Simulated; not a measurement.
# TiAl3: a two-dimensional strain map, part 2 of 2

The task, for TiAl3: map the energy over biaxial and axial strain.

DFT PBE, scalar-relativistic, plane waves, PAW.

## (13) At p = -0.080, q = 0.040

input.yaml reads:

```yaml
crystal:
  lattice:
    - [-1.768859555, 1.768859555, 4.4838609879]
    - [1.768859555, -1.768859555, 4.4838609879]
    - [1.768859555, 1.768859555, -4.4838609879]
  atoms:
    - { symbol: Ti, position: [0.0, 0.0, 0.0] }
    - { symbol: Al, position: [0.5, 0.5, 0.0] }
    - { symbol: Al, position: [0.75, 0.25, 0.5] }
    - { symbol: Al, position: [0.25, 0.75, 0.5] }
basis:
  ecutwfc: 420
kpoints:
  mp_grid: { grid: [18, 18, 18] }
hamiltonian:
  xc: pbe
scf:
  occupations: { method: gaussian, width: 0.15 }
output:
  forces: true
  stress: true
  eigenvalues: true
```

Run with:

```
$ dft run input.yaml --threads 2 --pin off --max-ram 5120MiB --backend cpu --events-out ev --progress --plain --runs-dir out
```

The program printed, shortened:

```text
[...]
SCF converged after 6 iterations
Free energy (F): -4112.918006 eV
[...]
E sigma→0 (E₀):  -4112.911559 eV
Entropy (-TS):   -0.012895 eV (-3.224 meV/atom)
Fermi energy:    11.055641 eV
[...]
--- Forces (eV/Å), atoms counted from 1 ---
  atom   1  Ti     0.00000000     0.00000000     0.00000000
  atom   2  Al     0.00000000     0.00000000    -0.00000000
  atom   3  Al     0.00000000    -0.00000000     0.00000000
  atom   4  Al     0.00000000    -0.00000000     0.00000000
[...]
--- Stress (GPa, compression-positive) ---
       30.859642       0.000000       0.000000
        0.000000      30.859642       0.000000
        0.000000       0.000000      -2.686504
  P = ⅓ Tr σ = 19.6776 GPa (196.776 kbar)
--- Band table (eV; the first three rows and the last of 480) ---
  k-point 0: bands = ["-45.0415", "-21.3804", "-21.3687", "-21.3687", "0.2752", "7.0638", "7.3509", "9.5382", "10.1776", "10.1776", "12.1317", "13.2810", "13.7695", "13.7695", "14.5825"]
[...]
```

Run time: 11 s. Hardware: 2 threads of Arm Neoverse V1, shared host; peak memory 0.58 GiB.

## (14) At p = -0.040, q = -0.080

Edit input.yaml of step 13 so:

```diff
@@ -2,5 +2,5 @@
   lattice:
-    - [-1.768859555, 1.768859555, 4.4838609879]
-    - [1.768859555, -1.768859555, 4.4838609879]
-    - [1.768859555, 1.768859555, -4.4838609879]
+    - [-1.8457664921, 1.8457664921, 3.9664924124]
+    - [1.8457664921, -1.8457664921, 3.9664924124]
+    - [1.8457664921, 1.8457664921, -3.9664924124]
   atoms:
@@ -22 +22,5 @@
   eigenvalues: true
+  write_density: true
+  write_potential: true
+  elf: true
+  volumetric_format: npy
```

Run with:

```
$ dft run input.yaml --threads 2 --pin off --max-ram 5120MiB --backend cpu --events-out ev --progress --plain --runs-dir out
```

The program printed, shortened:

```text
Warning: RAYON_NUM_THREADS=2 ignored (pool sized by the plan → 2); use --threads N
[...]
[... 4 set-up lines as earlier in the session ...]
[...]
Crystal: 4 atoms, lattice volume = 54.053 Å³
Basis set: ecut = 420 eV, 1049 PW (Γ), exchange–correlation on 64×64×64 points (8 copies of the dense FFT grid, shifted against one another)
Bands: 15, of which v1, the nominal top of the filled ones, is band 11 counted from 1 (10 counted from 0)
[... 1 set-up line as earlier in the session ...]
Space group: I4/mmm (ITA 139), of the structure as read, at distance tolerance 3.8e-5 Å
k-points: 480 of 5832
[...]
SCF iter   1: F=—  HF=-4113.090571 eV  |F-HF|=—  |Δ(HF+E_count)|=         —  Δρ=3.48e-3  dr2=5.89e-3  ethr=1.77e-3  ⟨swp⟩=5.3  Hψ=41743  notcnv=0
[...]
SCF iter   6: F=-4113.089391 eV  HF=-4113.089391 eV  |F-HF|=2.73e-10  |Δ(HF+E_count)|=   4.92e-9  Δρ=1.61e-6  dr2=1.00e-9  ethr=1.52e-10  ⟨swp⟩=4.9  Hψ=35515  notcnv=0
[...]
SCF converged after 6 iterations
Free energy (F): -4113.089391 eV
[...]
E sigma→0 (E₀):  -4113.079344 eV
Entropy (-TS):   -0.020095 eV (-5.024 meV/atom)
Fermi energy:    11.507294 eV
[...]
--- Forces (eV/Å), atoms counted from 1 ---
  atom   1  Ti    -0.00000000     0.00000000     0.00000000
  atom   2  Al     0.00000000    -0.00000000     0.00000000
  atom   3  Al    -0.00000000     0.00000000     0.00000000
  atom   4  Al     0.00000000     0.00000000     0.00000000
[...]
--- Stress (GPa, compression-positive) ---
       21.237139       0.000000      -0.000000
        0.000000      21.237139      -0.000000
        0.000000       0.000000      30.551442
  P = ⅓ Tr σ = 24.3419 GPa (243.419 kbar)
--- Band table (eV; the first three rows and the last of 480) ---
  k-point 0: bands = ["-44.4909", "-20.8668", "-20.8668", "-20.7812", "0.5947", "8.8005", "9.0139", "9.6963", "9.9499", "9.9499", "12.3780", "13.3513", "13.3513", "13.7673", "14.7524"]
[...]
```

Wall time 15 s (2 threads of Arm Neoverse V1, shared host); peak memory 0.59 GiB.

Axes a, b and c in the maps are those of this run's conventional cell (a, b, c = 3.692, 3.692, 7.933 Å).

Density in a lattice plane of the grid's cell (edges 3.69 and 7.93 Å, at 0.000 of the third edge), which holds Ti and Al.

Ten even steps from '0' (0.07 e/Å³) to '9' (10.26 e/Å³):
```
751000000015
100000000000
000000000000
000000000000
000000000000
000000000000
000000000000
000000000000
000000000000
000000000000
000000000000
000000000000
000000000000
000000000000
000000000000
000000000000
000000000000
100000000000
751000000015
983000000038
```
Columns run along the first of these edges and rows up along the second, over one cell in 12 and 20 even steps from the bottom left corner. Atoms in the plane (fractional): Ti at (0.00, 0.00), Al at (0.00, 0.50), Al at (0.50, 0.75), Al at (0.50, 0.25).

ELF in the same plane.

Values, 12 rows by 6 columns:
```
0.55 0.25 0.34 0.62 0.34 0.25
0.27 0.46 0.53 0.22 0.53 0.46
0.37 0.51 0.09 0.14 0.09 0.51
0.25 0.43 0.52 0.22 0.52 0.43
0.09 0.54 0.69 0.62 0.69 0.54
0.17 0.15 0.64 0.45 0.64 0.15
0.09 0.54 0.69 0.62 0.69 0.54
0.25 0.43 0.52 0.22 0.52 0.43
0.37 0.51 0.09 0.14 0.09 0.51
0.27 0.46 0.53 0.22 0.53 0.46
0.55 0.25 0.34 0.62 0.34 0.25
0.00 0.59 0.11 0.45 0.11 0.59
```
Columns run along the first of these edges and rows up along the second, over one cell in 6 and 12 even steps from the bottom left corner. Atoms in the plane (fractional): Ti at (0.00, 0.00), Al at (0.00, 0.50), Al at (0.50, 0.75), Al at (0.50, 0.25).

Both are smooth fields of the valence electrons: close to the nuclei they are not physical.

Maxima of ELF outside the ion cores: 0.70 on the Al–Al line, 1.2 Å from Al.

## (15) p = -0.040, q = 0.000

input.yaml reads:

```yaml
crystal:
  lattice:
    - [-1.8457664921, 1.8457664921, 4.3114047961]
    - [1.8457664921, -1.8457664921, 4.3114047961]
    - [1.8457664921, 1.8457664921, -4.3114047961]
  atoms:
    - { symbol: Ti, position: [0.0, 0.0, 0.0] }
    - { symbol: Al, position: [0.5, 0.5, 0.0] }
    - { symbol: Al, position: [0.75, 0.25, 0.5] }
    - { symbol: Al, position: [0.25, 0.75, 0.5] }
basis:
  ecutwfc: 420
kpoints:
  mp_grid: { grid: [18, 18, 18] }
hamiltonian:
  xc: pbe
scf:
  occupations: { method: gaussian, width: 0.15 }
output:
  forces: true
  stress: true
  eigenvalues: true
```

Run with:

```
$ dft run input.yaml --threads 2 --pin off --max-ram 5120MiB --backend cpu --events-out ev --progress --plain --runs-dir out
```

The program printed, shortened:

```text
[...]
SCF converged after 6 iterations
Free energy (F): -4113.572028 eV
[...]
E sigma→0 (E₀):  -4113.564048 eV
Entropy (-TS):   -0.015960 eV (-3.990 meV/atom)
Fermi energy:    10.448857 eV
[...]
--- Forces (eV/Å), atoms counted from 1 ---
  atom   1  Ti    -0.00000000     0.00000000    -0.00000000
  atom   2  Al     0.00000000     0.00000000     0.00000000
  atom   3  Al     0.00000000     0.00000000     0.00000000
  atom   4  Al     0.00000000    -0.00000000     0.00000000
[...]
--- Stress (GPa, compression-positive) ---
       13.756979       0.000000      -0.000000
        0.000000      13.756979      -0.000000
        0.000000       0.000000       3.985878
  P = ⅓ Tr σ = 10.4999 GPa (104.999 kbar)
--- Band table (eV; the first three rows and the last of 480) ---
  k-point 0: bands = ["-45.7795", "-22.1126", "-22.1126", "-22.0594", "-0.0175", "7.1876", "7.4175", "8.9660", "9.3048", "9.3048", "11.3983", "12.5562", "12.5562", "12.6982", "13.5543"]
[...]
```

Wall time 12 s (2 threads of Arm Neoverse V1, shared host); peak memory 0.62 GiB.

## (16) Point p = -0.040, q = 0.080

Edit input.yaml of step 15 so:

```diff
@@ -2,5 +2,5 @@
   lattice:
-    - [-1.8457664921, 1.8457664921, 4.3114047961]
-    - [1.8457664921, -1.8457664921, 4.3114047961]
-    - [1.8457664921, 1.8457664921, -4.3114047961]
+    - [-1.8457664921, 1.8457664921, 4.6563171798]
+    - [1.8457664921, -1.8457664921, 4.6563171798]
+    - [1.8457664921, 1.8457664921, -4.6563171798]
   atoms:
```

Run with:

```
$ dft run input.yaml --threads 2 --pin off --max-ram 5120MiB --backend cpu --events-out ev --progress --plain --runs-dir out
```

The program printed, shortened:

```text
Warning: RAYON_NUM_THREADS=2 ignored (pool sized by the plan → 2); use --threads N
[...]
[... 4 set-up lines as earlier in the session ...]
[...]
Crystal: 4 atoms, lattice volume = 63.454 Å³
Basis set: ecut = 420 eV, 1243 PW (Γ), FFT grids on a1+a3, a2+a3, a3, exchange–correlation on 50×50×72 points (8 copies of the dense FFT grid, shifted against one another)
Bands: 15, of which v1, the nominal top of the filled ones, is band 11 counted from 1 (10 counted from 0)
[... 1 set-up line as earlier in the session ...]
Space group: I4/mmm (ITA 139), of the structure as read, at distance tolerance 4.0e-5 Å
k-points: 480 of 5832
[...]
SCF iter   6: F=-4113.418760 eV  HF=-4113.418760 eV  |F-HF|=9.66e-10  |Δ(HF+E_count)|=   4.61e-9  Δρ=2.27e-6  dr2=2.84e-9  ethr=3.11e-10  ⟨swp⟩=2.0  Hψ=23969  notcnv=0
[...]
SCF converged after 6 iterations
Free energy (F): -4113.418760 eV
[...]
E sigma→0 (E₀):  -4113.411563 eV
Entropy (-TS):   -0.014393 eV (-3.598 meV/atom)
Fermi energy:    9.564881 eV
[...]
--- Forces (eV/Å), atoms counted from 1 ---
  atom   1  Ti     0.00000000    -0.00000000     0.00000000
  atom   2  Al    -0.00000000    -0.00000000     0.00000000
  atom   3  Al     0.00000000    -0.00000000     0.00000000
  atom   4  Al     0.00000000     0.00000000     0.00000000
[...]
--- Stress (GPa, compression-positive) ---
       10.032151       0.000000       0.000000
        0.000000      10.032151       0.000000
        0.000000      -0.000000     -12.911822
  P = ⅓ Tr σ = 2.3842 GPa (23.842 kbar)
--- Band table (eV; the first three rows and the last of 480) ---
  k-point 0: bands = ["-46.8936", "-23.2016", "-23.1805", "-23.1805", "-0.5375", "5.7303", "6.1617", "8.3201", "8.7501", "8.7501", "10.5065", "11.8621", "11.9051", "11.9051", "12.5548"]
[...]
```

It took 14 s on 2 threads of Arm Neoverse V1, shared host; peak memory 0.63 GiB.

## (17) At p = 0.000, q = -0.040

Edit input.yaml of step 16 so:

```diff
@@ -2,5 +2,5 @@
   lattice:
-    - [-1.8457664921, 1.8457664921, 4.6563171798]
-    - [1.8457664921, -1.8457664921, 4.6563171798]
-    - [1.8457664921, 1.8457664921, -4.6563171798]
+    - [-1.9226734293, 1.9226734293, 4.1389486043]
+    - [1.9226734293, -1.9226734293, 4.1389486043]
+    - [1.9226734293, 1.9226734293, -4.1389486043]
   atoms:
@@ -22 +22,5 @@
   eigenvalues: true
+  write_density: true
+  write_potential: true
+  elf: true
+  volumetric_format: npy
```

Run with:

```
$ dft run input.yaml --threads 2 --pin off --max-ram 5120MiB --backend cpu --events-out ev --progress --plain --runs-dir out
```

The program printed, shortened:

```text
[...]
SCF converged after 6 iterations
Free energy (F): -4113.698442 eV
[...]
E sigma→0 (E₀):  -4113.687525 eV
Entropy (-TS):   -0.021833 eV (-5.458 meV/atom)
Fermi energy:    9.979347 eV
[...]
--- Forces (eV/Å), atoms counted from 1 ---
  atom   1  Ti    -0.00000000     0.00000000     0.00000000
  atom   2  Al     0.00000000    -0.00000000     0.00000000
  atom   3  Al     0.00000000    -0.00000000     0.00000000
  atom   4  Al    -0.00000000    -0.00000000    -0.00000000
[...]
--- Stress (GPa, compression-positive) ---
        2.258694       0.000000       0.000000
        0.000000       2.258694       0.000000
        0.000000      -0.000000       9.535176
  P = ⅓ Tr σ = 4.6842 GPa (46.842 kbar)
--- Band table (eV; the first three rows and the last of 480) ---
  k-point 0: bands = ["-46.4003", "-22.7345", "-22.7345", "-22.6434", "-0.2740", "7.3924", "7.6028", "8.4446", "8.5746", "8.5746", "10.7630", "11.5589", "11.5589", "12.1752", "12.3766"]
[...]
```

Run time: 15 s. Hardware: 2 threads of Arm Neoverse V1, shared host; peak memory 0.64 GiB.

The maps below are laid out on this run's own conventional cell (a, b, c = 3.845, 3.845, 8.278 Å).

Density in a lattice plane of the grid's cell (edges 3.85 and 8.28 Å, at 0.000 of the third edge), which holds Ti and Al.

Ten even steps from ' ' (0.06 e/Å³) to '@' (10.23 e/Å³):
```
**==..              ..==
                        
                        
                        
                        
                        
                        
                        
                        
                        
                        
                        
                        
                        
                        
                        
                        
                        
**==..              ..==
@@%%::              ::%%
```
Columns run along the first of these edges and rows up along the second, over one cell in 12 and 20 even steps from the bottom left corner. Atoms in the plane (fractional): Ti at (0.00, 0.00), Al at (0.00, 0.50), Al at (0.50, 0.75), Al at (0.50, 0.25).

ELF in the same plane.

Values, 12 rows by 6 columns:
```
0.52 0.22 0.35 0.60 0.35 0.22
0.27 0.47 0.58 0.27 0.59 0.48
0.33 0.48 0.15 0.17 0.15 0.48
0.22 0.40 0.55 0.27 0.55 0.40
0.12 0.56 0.66 0.60 0.66 0.55
0.23 0.23 0.62 0.41 0.62 0.23
0.12 0.55 0.66 0.60 0.66 0.56
0.22 0.40 0.55 0.27 0.55 0.40
0.33 0.48 0.15 0.17 0.15 0.48
0.27 0.48 0.59 0.27 0.58 0.47
0.52 0.22 0.35 0.60 0.35 0.22
0.00 0.55 0.12 0.41 0.12 0.55
```
Columns run along the first of these edges and rows up along the second, over one cell in 6 and 12 even steps from the bottom left corner. Atoms in the plane (fractional): Ti at (0.00, 0.00), Al at (0.00, 0.50), Al at (0.50, 0.75), Al at (0.50, 0.25).

Both are smooth fields of the valence electrons: close to the nuclei they are not physical.

Outside the cores ELF peaks at 0.69 on the Al–Al line, 1.1 Å from Al.

## (18) Point p = 0.000, q = 0.040

input.yaml reads:

```yaml
crystal:
  lattice:
    - [-1.9226734293, 1.9226734293, 4.4838609879]
    - [1.9226734293, -1.9226734293, 4.4838609879]
    - [1.9226734293, 1.9226734293, -4.4838609879]
  atoms:
    - { symbol: Ti, position: [0.0, 0.0, 0.0] }
    - { symbol: Al, position: [0.5, 0.5, 0.0] }
    - { symbol: Al, position: [0.75, 0.25, 0.5] }
    - { symbol: Al, position: [0.25, 0.75, 0.5] }
basis:
  ecutwfc: 420
kpoints:
  mp_grid: { grid: [18, 18, 18] }
hamiltonian:
  xc: pbe
scf:
  occupations: { method: gaussian, width: 0.15 }
output:
  forces: true
  stress: true
  eigenvalues: true
```

Run with:

```
$ dft run input.yaml --threads 2 --pin off --max-ram 5120MiB --backend cpu --events-out ev --progress --plain --runs-dir out
```

The program printed, shortened:

```text
[...]
SCF converged after 6 iterations
Free energy (F): -4113.706351 eV
[...]
E sigma→0 (E₀):  -4113.697394 eV
Entropy (-TS):   -0.017915 eV (-4.479 meV/atom)
Fermi energy:    9.048721 eV
[...]
--- Forces (eV/Å), atoms counted from 1 ---
  atom   1  Ti    -0.00000000     0.00000000     0.00000000
  atom   2  Al     0.00000000     0.00000000     0.00000000
  atom   3  Al     0.00000000    -0.00000000     0.00000000
  atom   4  Al    -0.00000000     0.00000000    -0.00000000
[...]
--- Stress (GPa, compression-positive) ---
       -1.418499       0.000000       0.000000
        0.000000      -1.418499      -0.000000
        0.000000      -0.000000      -7.790810
  P = ⅓ Tr σ = -3.5426 GPa (-35.426 kbar)
--- Band table (eV; the first three rows and the last of 480) ---
  k-point 0: bands = ["-47.5338", "-23.8313", "-23.8313", "-23.7822", "-0.7781", "5.9029", "6.2322", "7.8087", "8.0065", "8.0065", "9.8780", "10.8744", "10.8744", "11.3085", "11.3588"]
[...]
```

It took 13 s on 2 threads of Arm Neoverse V1, shared host; peak memory 0.66 GiB.

## (19) At p = 0.040, q = -0.080

Edit input.yaml of step 18 so:

```diff
@@ -2,5 +2,5 @@
   lattice:
-    - [-1.9226734293, 1.9226734293, 4.4838609879]
-    - [1.9226734293, -1.9226734293, 4.4838609879]
-    - [1.9226734293, 1.9226734293, -4.4838609879]
+    - [-1.9995803665, 1.9995803665, 3.9664924124]
+    - [1.9995803665, -1.9995803665, 3.9664924124]
+    - [1.9995803665, 1.9995803665, -3.9664924124]
   atoms:
```

Run with:

```
$ dft run input.yaml --threads 2 --pin off --max-ram 5120MiB --backend cpu --events-out ev --progress --plain --runs-dir out
```

The program printed, shortened:

```text
[...]
SCF converged after 6 iterations
Free energy (F): -4113.456693 eV
[...]
E sigma→0 (E₀):  -4113.440881 eV
Entropy (-TS):   -0.031624 eV (-7.906 meV/atom)
Fermi energy:    9.645753 eV
[...]
--- Forces (eV/Å), atoms counted from 1 ---
  atom   1  Ti    -0.00000000     0.00000000     0.00000000
  atom   2  Al     0.00000000     0.00000000     0.00000000
  atom   3  Al     0.00000000     0.00000000     0.00000000
  atom   4  Al     0.00000000     0.00000000     0.00000000
[...]
--- Stress (GPa, compression-positive) ---
       -4.898799       0.000000       0.000000
        0.000000      -4.898799       0.000000
        0.000000       0.000000      13.163849
  P = ⅓ Tr σ = 1.1221 GPa (11.221 kbar)
--- Band table (eV; the first three rows and the last of 480) ---
  k-point 0: bands = ["-46.9060", "-23.2366", "-23.2366", "-23.1340", "-0.4947", "7.6571", "7.8980", "7.9753", "7.9753", "7.9836", "10.2210", "10.7523", "10.7523", "11.3791", "11.7350"]
[...]
```

Wall time 12 s (2 threads of Arm Neoverse V1, shared host); peak memory 0.65 GiB.

## (20) The scan collected

Energy above the undisturbed cell in meV/atom; points alike by symmetry are filled in, and a dash was not computed:

```csv
p \ q,-0.080,-0.040,0.000,0.040,0.080
-0.080,389.8,278.4,223.3,213.3,238.2
-0.040,170.5,–,49.8,–,88.1
0.000,78.2,18.2,0.0,16.2,59.6
0.040,78.7,–,–,–,–
0.080,145.0,–,141.2,–,237.5
```

Pressure in GPa:

```
 p \ q  -0.080  -0.040  0.000  0.040  0.080
-0.080    43.6    33.6   25.7   19.7   15.1
-0.040    24.3       –   10.5      –    2.4
 0.000    10.7     4.7    0.0   -3.5   -6.1
 0.040     1.1       –      –      –      –
 0.080    -5.5       –  -11.7      –  -15.0
```

## (21) Outcome

This closing draws on all 2 parts.

```
                         quantity                                        value
                    highest point  389.8 meV/atom at (p, q) = (-0.080, -0.080)
lowest point away from the origin              16.2 meV/atom at (0.000, 0.040)
```

In words: No computed point lies below the origin. At |p| = |q| = 0.080, points where p and q have the same sign cost 313.6 meV/atom on average, those of opposite sign 191.6: stretching in the plane is cheaper with a contraction along z.
